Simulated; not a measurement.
# A point defect in SrO: Rb on a Sr site, part 3 of 3

A defect calculation: Rb on a Sr site in SrO, supercell of 32 sites, in the charges +1, 0, -1.

DFT PBE, scalar-relativistic, plane waves, PAW. Earlier steps stand in the parts before.

**11. Results**

What follows sums up all 3 parts.

| quantity | value |
| --- | --- |
| formation energy, neutral | 4.57 eV |
| moment, neutral | 1.00 μB |
| nearest atoms after relaxation, one image of each, neutral | 6 O at 2.75 Å |
| level (+1/0) above the valence top | -0.23 eV (outside the gap) |
| level (0/-1) above the valence top | 0.18 eV |

In words: The neutral defect costs 4.57 eV against the elements. The neutral defect changes the cell's moment by 1.00 μB. Among the charges computed the stable one is 0 at the valence top, changing to -1 at 0.18 eV, in a gap of 3.33 eV. In charge +1 the extra carrier would gain by moving to a band edge of the host at this level and cell size; a small cell and a semilocal functional both favour that, so a real bound level isn't ruled out. The alignment term, up to 0.15 eV here, is marked as doubtful by the program in a cell of this size. Levels are placed in the host's Kohn-Sham gap, which is usually too small at this level and squeezes them. A cell of 32 sites leaves finite-size errors of tenths of an eV, or more where the defect fills or empties host bands. A distortion of lower symmetry was not tried. Where the defect's electrons or holes spill into a band, band filling in so small a cell adds more. 

Cost: 8 of the runs behind this needed 0.58 to 56 s of wall time each (median 10 s), on 4 threads of Arm Neoverse N1 or Arm Neoverse V2. For example: PBE cell relaxation (2 atoms), 3.3 s; PBE single point (32 atoms), 7.4 s; PBE phonon run, 13 s; PBE relaxation (3 runs, 32 atoms), 15 to 56 s each. This isn't a like-for-like benchmark. The machines were shared, so the times are rough. The program was a development build.
